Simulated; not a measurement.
# FeN2: one candidate structure, part 2 of 2

Aim: relax FeN2 from this start, structure listed in a database for this formula (Pnnm, No. 58), and see where it ends.

DFT PBE, scalar-relativistic, plane waves, PAW.

## (4) Variant: pseudopotentials.kind nc, pseudopotentials.accuracy standard, accuracy high

input.yaml reads:

```yaml
crystal:
  lattice:
    - [3.8562172034, 0.0, 0.0]
    - [0.0, 4.6193566688, 0.0]
    - [0.0, 0.0, 2.5770340714]
  atoms:
    - { symbol: Fe, position: [0.0, 0.0, 0.5], spin: 0.13 }
    - { symbol: Fe, position: [0.5, 0.5, 0.0], spin: 0.13 }
    - { symbol: "N", position: [0.8706762476, 0.4053909303, 0.5] }
    - { symbol: "N", position: [0.6293237524, 0.9053909303, 0.0] }
    - { symbol: "N", position: [0.1293237524, 0.5946090697, 0.5] }
    - { symbol: "N", position: [0.3706762476, 0.0946090697, 0.0] }
basis:
  ecutwfc: 420
kpoints:
  mp_grid: { grid: [10, 8, 14] }
hamiltonian:
  xc: pbe
  pseudopotentials: { kind: nc, accuracy: standard }
scf:
  occupations: { method: gaussian, width: 0.1 }
output:
  forces: true
  eigenvalues: true
  stress: true
magnetization:
  spin_polarized: true
accuracy: high
```

Command:

```
> dft run input.yaml --threads 1 --pin off --max-ram 2560MiB --backend cpu --events-out ev --progress --plain --runs-dir out
```

The log of the run, cut to the lines that bear on the results:

```text
Warning: basis.ecutwfc = 420 eV is below the records' recommended 1224.512381 eV, and the density's cutoff is lower with it unless basis.ecutrho_ratio is high enough to keep the records' density cutoff: compare with a run at a higher cutoff
Warning: RAYON_NUM_THREADS=1 ignored (pool sized by the plan → 1); use --threads N
[...]
Pseudopotentials: kind: nc
Pseudopotential: Fe, nc, valence charge 16, recommended cutoff 1224.512381 eV (normal), Fe.nc.paw (PseudoDojo's, or run here from an input of PseudoDojo's; its table is named by hamiltonian.pseudopotentials.accuracy)
Pseudopotential: N, nc, valence charge 5, recommended cutoff 1142.878222 eV (normal), N.nc.paw (PseudoDojo's, or run here from an input of PseudoDojo's; its table is named by hamiltonian.pseudopotentials.accuracy)
Functional definition: PBE
[...]
Crystal: 6 atoms, lattice volume = 45.905 Å³
Basis set: ecut = 420 eV, 895 PW (Γ), exchange–correlation on 60×72×40 points (8 copies of the dense FFT grid, shifted against one another)
[...]
Spin contamination: 0.0038 ħ² per cell (⟨S²⟩ above its minimum at these occupations)
Per-site moments (μB) at R_I (Å): [(0.1034264233480362, 0.7993886635502309), (0.10342642334803609, 0.7993886635502307), (-0.004198367588087533, 0.5470565252273164), (-0.004198367588087532, 0.5470565252273166), (-0.00419836758808758, 0.5470565252273164), (-0.004198367588087591, 0.5470565252273166)]
Free energy (F): -7772.446424 eV
[...]
E sigma→0 (E₀):  -7772.439702 eV
Entropy (-TS):   -0.013443 eV (-2.240 meV/atom)
Fermi energy:    16.695475 eV
[...]
--- Forces (eV/Å), atoms counted from 1 ---
  atom   1  Fe     0.00000000    -0.00000000     0.00000000
  atom   2  Fe    -0.00000000     0.00000000     0.00000000
  atom   3  N     -2.05818920    -0.97731815     0.00000000
  atom   4  N      2.05818920    -0.97731815     0.00000000
  atom   5  N      2.05818920     0.97731815     0.00000000
  atom   6  N     -2.05818920     0.97731815     0.00000000
[...]
--- Stress (GPa, compression-positive) ---
      -10.025603       0.000000       0.000000
        0.000000       2.569409       0.000000
        0.000000       0.000000      15.179163
  P = ⅓ Tr σ = 2.5743 GPa (25.743 kbar)
--- Band table (eV; the first three rows and the last of 480) ---
[...]
```

Wall time 2.1 min (1 thread of Arm Neoverse V2, shared host); peak memory 0.6 GiB.

```tsv
run	ending	energy change	pressure (GPa)	gap (eV)	abs. moment (μB)	force (eV/Å)	cycles	time
step 3	converged	-	0.0	0.00	0.22	0.00	-	7.6 min
variant	converged	not comparable	2.6	0.00	0.27	2.28	24	2.1 min
```

After a change of potentials the difference of the totals has no physical meaning; the pressure goes from 0.0 to 2.6 GPa, the absolute moment goes from 0.22 to 0.27 μB and the largest force goes from 0.00 to 2.28 eV/Å. The accuracy level changed too. The cutoff is far under what these potentials recommend, so these values carry a basis error that can be large.

## (5) Results

The summary covers parts 1 to 2. Changes of volume or cell count from the first structure of part 1.

Formation energies count from the elements, computed with the same settings in runs not shown here.

```
                          quantity                                                                      value
                              cell  a = 3.856 Å, b = 4.619 Å, c = 2.577 Å, α = 90.00°, β = 90.00°, γ = 90.00°
                       space group                                                              Pnnm (No. 58)
                            volume                                                               7.65 Å³/atom
                   gap on the mesh                                                               none (metal)
formation energy from the elements                                                             +0.196 eV/atom
                    largest moment                                                                    0.09 μB
```

In words: The space group stayed Pnnm, and from the first guess the volume went from 7.70 to 7.65 Å³/atom. The formation energy of +0.20 eV/atom is positive, so the elements lie lower than this structure; another structure of the compound can lie lower.
